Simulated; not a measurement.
# BeGaH (singlet): the correlation ladder at distance Ga1–Be2 = 5.658 Å, cc-pVDZ

How much of the correlation energy of BeGaH (singlet) does each wave-function method recover here?

Program: an electronic-structure code, Gaussian basis. Level of theory: cc-pVDZ, core rule «outside noble gas», up to 15 orbitals frozen. These are calculated values, not measurements.

The runs, in order: UHF; CCSD(T) on RHF; CCSD(T) on UHF; BCCD(T) on RHF; CISD; CCSDT(Q) on RHF; CCSDT(Q) on UHF; CASSCF and MRCISD+Q, 2 electrons in 2 orbitals; CASSCF and NEVPT2, 2 electrons in 2 orbitals; Full CI.

31 further runs of the same task are left out: 10 for a known fault of the program, 16 that didn't finish, 5 set aside as unsound or not needed.

## 1. The system

The geometry derives from a PBE0/def2-TZVP stationary point (not a proven minimum). One bond is set to the value named and the two fragments are kept rigid. No spin-orbit coupling is included. The filled d shell of Ga may be among the frozen orbitals whatever the setting's name suggests; the logs give the count.

3 atoms, charge 0, spin multiplicity 1.

Atoms are counted from 1 here; the program's logs count them from 0.

Bond lengths: Be2–H3 1.359 Å.

In the tables R marks a restricted determinant and U an unrestricted one; 'pair' is the active space of 2 electrons in 2 orbitals; energies count from the table's Hartree-Fock row.

## 2. UHF

The input, in.yaml:

```yaml
crystal:
  periodic: [false, false, false]
  atoms:
    - {symbol: Ga, position_ang: [0.000000, 0.000000, 4.225123]}
    - {symbol: Be, position_ang: [0.000000, 0.000000, -1.432877]}
    - {symbol: H, position_ang: [0.000000, 0.000000, -2.792247]}
basis:
  gaussian: {orbitals: cc-pVDZ}
magnetization: {spin_polarized: true, initial_magnetization: 0}
hamiltonian: {xc: hf}
output: {orbitals: {seedname: orbitals}}
```

Run with:

```
$ dft run in.yaml --threads 1 --pin off --events-out ev --progress --plain --max-ram 2393MiB
```

The log of the run:

```text
Functional definition: HF
  name "HF"
  cite "Fock, Z. Phys. 61, 126 (1930) doi:10.1007/BF01340294"
  parent pbe
  exchange = exact_x
  correlation = 0
498 factors; integrals over basis functions are off by at most 9.2e-4 eV
mean field evaluation 1: about -52740.5197 eV, gradient 7.4e0 eV
mean field evaluation 2: about -52740.5781 eV, gradient 7.4e0 eV
mean field evaluation 4: about -52742.7078 eV, gradient 1.8e0 eV
mean field evaluation 8: about -52742.8200 eV, gradient 1.0e-1 eV
mean field evaluation 16: about -52742.8314 eV, gradient 4.1e-1 eV
mean field evaluation 32: about -52744.9811 eV, gradient 3.5e-2 eV
mean field evaluation 64: about -52744.5510 eV, gradient 4.5e0 eV
mean field evaluation 96: about -52739.3032 eV, gradient 5.2e0 eV
mean field evaluation 128: about -52744.9685 eV, gradient 1.4e-1 eV
mean field evaluation 160: about -52742.2739 eV, gradient 7.7e-1 eV
mean field evaluation 192: about -52742.8202 eV, gradient 1.3e-2 eV
mean field -52744.98124361 eV, -1938.3423088701 hartree, gradient 8.7e-7 eV, S^2 1.012099; 7 other end points of the search recorded, 0 dependent functions left out
reference -52744.98124361 eV, -1938.3423088701 hartree; 18, 18 occupied and 28, 28 virtual orbitals, 498 factors
Total energy: -52744.98124361 eV, -1938.3423088701 hartree
```

Wall time 2.3 s (1 thread of Arm Neoverse V1, shared host).

From the report: ⟨S²⟩ of the determinant 1.012 (pure singlet: 0.00). The determinant is far from a pure spin state, so its energy mixes those of several spin states (harmless only where they are near-degenerate, as at dissociation).

The unrestricted solution breaks the spin symmetry, so the restricted determinant is unstable here.

## 3. CCSD(T) on RHF

Changes to in.yaml since step 2:

```diff
@@ -8,4 +8,3 @@
   gaussian: {orbitals: cc-pVDZ}
-magnetization: {spin_polarized: true, initial_magnetization: 0}
-hamiltonian: {xc: hf}
-output: {orbitals: {seedname: orbitals}}
+magnetization: {spin_polarized: false}
+correlation: {method: ccsd_t, electrons: outside_noble_gas}
```

Same command.

The log of the run (excerpt; [...] marks lines left out):

```text
Functional definition: HF
  name "HF"
  cite "Fock, Z. Phys. 61, 126 (1930) doi:10.1007/BF01340294"
  parent pbe
[...]
498 factors; integrals over basis functions are off by at most 9.2e-4 eV
[...]
mean field -52742.82020030 eV, -1938.2628919933 hartree, gradient 1.1e-6 eV, S^2 0.000000; 7 other end points of the search recorded, 0 dependent functions left out; unrestricted orbitals would lower it
[...]
determinant -52742.82020030 eV, -1938.2628919933 hartree, with singles and doubles -52746.59114292 eV, -1938.4014715786 hartree
determinant -52741.60883442 eV, -1938.2183751185 hartree, with singles and doubles -52745.83874881 eV, -1938.3738216050 hartree
unrestricted determinant -52744.98124360 eV, -1938.3423088701 hartree, S^2 1.0121
15 core orbitals not correlated: weight in the atoms' cores, before any rotation towards them, 1.000 or more for the frozen orbitals, at most 0.000 for the correlated occupied ones
reference -52742.82020030 eV, -1938.2628919933 hartree; 3, 3 occupied and 28, 28 virtual orbitals, 498 factors
second order -2.69465483 eV of doubles, -0.00000000 eV of singles
cycle   1  -2.89170254 eV  change   -8.1e-1 eV  update   1.5e-1
[...]
cycle  20  -4.09829165 eV  change    6.9e-7 eV  update   3.1e-7
perturbative correction -0.39777543 eV, -0.0146179773 hartree
WARN: these amplitudes may be one of several solutions (largest doubles amplitude 0.73, level shift 3.14 eV)
Total energy: -52747.31626737 eV, -1938.4281194108 hartree
```

It took 3.8 s on 1 thread of Arm Neoverse V1, shared host.

From the report: correlation -4.4961 eV; T1 0.105; largest double amplitude 0.73. The report flags that the cluster equations may have other roots.

## 4. CCSD(T) on UHF

Changes to in.yaml since step 3:

```diff
@@ -8,3 +8,3 @@
   gaussian: {orbitals: cc-pVDZ}
-magnetization: {spin_polarized: false}
+magnetization: {spin_polarized: true, initial_magnetization: 0}
 correlation: {method: ccsd_t, electrons: outside_noble_gas}
```

The command is unchanged.

The log of the run (excerpt; [...] marks lines left out):

```text
Functional definition: HF
  name "HF"
  cite "Fock, Z. Phys. 61, 126 (1930) doi:10.1007/BF01340294"
  parent pbe
[...]
498 factors; integrals over basis functions are off by at most 9.2e-4 eV
[...]
mean field -52744.98124361 eV, -1938.3423088701 hartree, gradient 7.6e-7 eV, S^2 1.012099; 23 other end points of the search recorded, 0 dependent functions left out
determinant -52744.98124361 eV, -1938.3423088701 hartree, with singles and doubles -52747.20641713 eV, -1938.4240824890 hartree
determinant -52744.96356320 eV, -1938.3416591272 hartree, with singles and doubles -52747.19596107 eV, -1938.4236982359 hartree
determinant -52742.38862452 eV, -1938.2470318762 hartree, with singles and doubles -52744.70030643 eV, -1938.3319846193 hartree
determinant -52742.31492177 eV, -1938.2443233501 hartree, with singles and doubles -52744.62144489 eV, -1938.3290865112 hartree
[...]
determinant -52744.98124361 eV, -1938.3423088701 hartree, with singles and doubles -52747.20769534 eV, -1938.4241294621 hartree
determinant -52744.96356320 eV, -1938.3416591272 hartree, with singles and doubles -52747.19668550 eV, -1938.4237248579 hartree
determinant -52742.82020030 eV, -1938.2628919933 hartree, with singles and doubles -52746.59114309 eV, -1938.4014715848 hartree
determinant -52741.60883442 eV, -1938.2183751185 hartree, with singles and doubles -52745.83874738 eV, -1938.3738215527 hartree
15 core orbitals not correlated: weight in the atoms' cores, before any rotation towards them, 1.000 or more for the frozen orbitals, at most 0.000 for the correlated occupied ones
reference -52744.98124361 eV, -1938.3423088701 hartree; 3, 3 occupied and 28, 28 virtual orbitals, 498 factors
second order -1.53986221 eV of doubles, -0.00000000 eV of singles
cycle   1  -2.22645379 eV  change   -2.1e-6 eV  update   3.8e-6
perturbative correction -0.02465388 eV, -0.0009060132 hartree
Total energy: -52747.23235127 eV, -1938.4250355510 hartree
```

Run time: 14 s. Hardware: 1 thread of Arm Neoverse V1, shared host.

From the report: ⟨S²⟩ of the determinant 1.012 (pure singlet: 0.00); correlation -2.2511 eV; T1 0.013; largest double amplitude 0.09. The determinant is far from a pure spin state, so its energy mixes those of several spin states (harmless only where they are near-degenerate, as at dissociation).

## 5. BCCD(T) on RHF

Changes to in.yaml since step 4:

```diff
@@ -8,3 +8,3 @@
   gaussian: {orbitals: cc-pVDZ}
-magnetization: {spin_polarized: true, initial_magnetization: 0}
-correlation: {method: ccsd_t, electrons: outside_noble_gas}
+magnetization: {spin_polarized: false}
+correlation: {method: bccd_t, electrons: outside_noble_gas}
```

Launched as before.

The log of the run (excerpt; [...] marks lines left out):

```text
Functional definition: HF
  name "HF"
  cite "Fock, Z. Phys. 61, 126 (1930) doi:10.1007/BF01340294"
  parent pbe
[...]
498 factors; integrals over basis functions are off by at most 9.2e-4 eV
[...]
mean field -52742.82020030 eV, -1938.2628919933 hartree, gradient 1.1e-6 eV, S^2 0.000000; 7 other end points of the search recorded, 0 dependent functions left out; unrestricted orbitals would lower it
[...]
determinant -52742.82020030 eV, -1938.2628919933 hartree, with singles and doubles -52746.59114292 eV, -1938.4014715786 hartree
determinant -52741.60883442 eV, -1938.2183751185 hartree, with singles and doubles -52745.83874881 eV, -1938.3738216050 hartree
unrestricted determinant -52744.98124360 eV, -1938.3423088701 hartree, S^2 1.0121
15 core orbitals not correlated: weight in the atoms' cores, before any rotation towards them, 1.000 or more for the frozen orbitals, at most 0.000 for the correlated occupied ones
reference -52742.82020030 eV, -1938.2628919933 hartree; 3, 3 occupied and 28, 28 virtual orbitals, 498 factors
second order -2.69465483 eV of doubles, -0.00000000 eV of singles
cycle   1  -2.92780479 eV  change   -8.5e-1 eV  update   1.5e-1
[...]
cycle  17  -4.09689350 eV  change    1.3e-6 eV  update   1.8e-6
perturbative correction -0.33895919 eV, -0.0124565204 hartree
WARN: these amplitudes may be one of several solutions (largest doubles amplitude 0.69, level shift 3.14 eV)
Total energy: -52747.25605298 eV, -1938.4259065728 hartree
```

Wall time 4 s (1 thread of Arm Neoverse V1, shared host).

From the report: correlation -4.4359 eV; largest double amplitude 0.69. The report flags that the cluster equations may have other roots.

## 6. CISD

Changes to in.yaml since step 5:

```diff
@@ -8,3 +8,2 @@
   gaussian: {orbitals: cc-pVDZ}
-magnetization: {spin_polarized: false}
-correlation: {method: bccd_t, electrons: outside_noble_gas}
+correlation: {active_space: {ras: {orbitals: [3, 0, 28], electrons: 6, max_holes: 2, max_particles: 2}, fixed_orbitals: true}}
```

The command is unchanged.

The log of the run:

```text
Functional definition: HF
  name "HF"
  cite "Fock, Z. Phys. 61, 126 (1930) doi:10.1007/BF01340294"
  parent pbe
  exchange = exact_x
  correlation = 0
498 factors; integrals over basis functions are off by at most 9.2e-4 eV
mean field evaluation 1: about -52740.5197 eV, gradient 1.0e1 eV
mean field evaluation 2: about -52740.5781 eV, gradient 1.1e1 eV
mean field evaluation 4: about -52742.7078 eV, gradient 2.6e0 eV
mean field evaluation 8: about -52742.8200 eV, gradient 1.4e-1 eV
mean field evaluation 16: about -52740.2948 eV, gradient 9.1e0 eV
mean field evaluation 32: about -52741.6517 eV, gradient 1.6e0 eV
mean field evaluation 64: about -52741.6068 eV, gradient 2.3e-1 eV
mean field -52742.82020030 eV, -1938.2628919933 hartree, gradient 1.1e-6 eV, S^2 0.000000; 7 other end points of the search recorded, 0 dependent functions left out
reference -52742.82020030 eV, -1938.2628919933 hartree; 18, 18 occupied and 28, 28 virtual orbitals, 498 factors
state -52746.36677404 eV, -1938.3932261743 hartree
Total energy: -52746.36677404 eV, -1938.3932261743 hartree
```

Wall time 1.3 s (1 thread of Arm Neoverse V1, shared host).

From the report: 2,941 determinants.

## 7. CCSDT(Q) on RHF

Changes to in.yaml since step 6:

```diff
@@ -8,2 +8,3 @@
   gaussian: {orbitals: cc-pVDZ}
-correlation: {active_space: {ras: {orbitals: [3, 0, 28], electrons: 6, max_holes: 2, max_particles: 2}, fixed_orbitals: true}}
+magnetization: {spin_polarized: false}
+correlation: {method: ccsdt_q, electrons: outside_noble_gas}
```

The command is unchanged.

The log of the run (excerpt; [...] marks lines left out):

```text
Functional definition: HF
  name "HF"
  cite "Fock, Z. Phys. 61, 126 (1930) doi:10.1007/BF01340294"
  parent pbe
[...]
826 factors; integrals over basis functions are off by at most 1.7e-7 eV
[...]
mean field -52742.82017800 eV, -1938.2628911741 hartree, gradient 1.8e-6 eV, S^2 0.000000; 7 other end points of the search recorded, 0 dependent functions left out; unrestricted orbitals would lower it
[...]
determinant -52742.82017800 eV, -1938.2628911741 hartree, with singles and doubles -52746.59117140 eV, -1938.4014726252 hartree
determinant -52741.60883669 eV, -1938.2183752018 hartree, with singles and doubles -52745.83878001 eV, -1938.3738227519 hartree
unrestricted determinant -52744.98129775 eV, -1938.3423108599 hartree, S^2 1.0121
15 core orbitals not correlated: weight in the atoms' cores, before any rotation towards them, 1.000 or more for the frozen orbitals, at most 0.000 for the correlated occupied ones
reference -52742.82017800 eV, -1938.2628911741 hartree; 3, 3 occupied and 28, 28 virtual orbitals, 826 factors
second order -2.69475769 eV of doubles, -0.00000000 eV of singles
cycle   1  -2.89174245 eV  change   -8.1e-1 eV  update   1.5e-1
[...]
cycle  27  -4.41861530 eV  change    1.9e-7 eV  update   4.5e-8
perturbative correction -0.01567760 eV, -0.0005761413 hartree
WARN: these amplitudes may be one of several solutions (largest doubles amplitude 0.84, level shift 3.14 eV)
Total energy: -52747.25447091 eV, -1938.4258484326 hartree
```

Wall time 7 s (1 thread of Arm Neoverse V1, shared host).

From the report: correlation -4.4343 eV; T1 0.112; largest double amplitude 0.84. The report flags that the cluster equations may have other roots.

(Continued in part 2 of 2.)
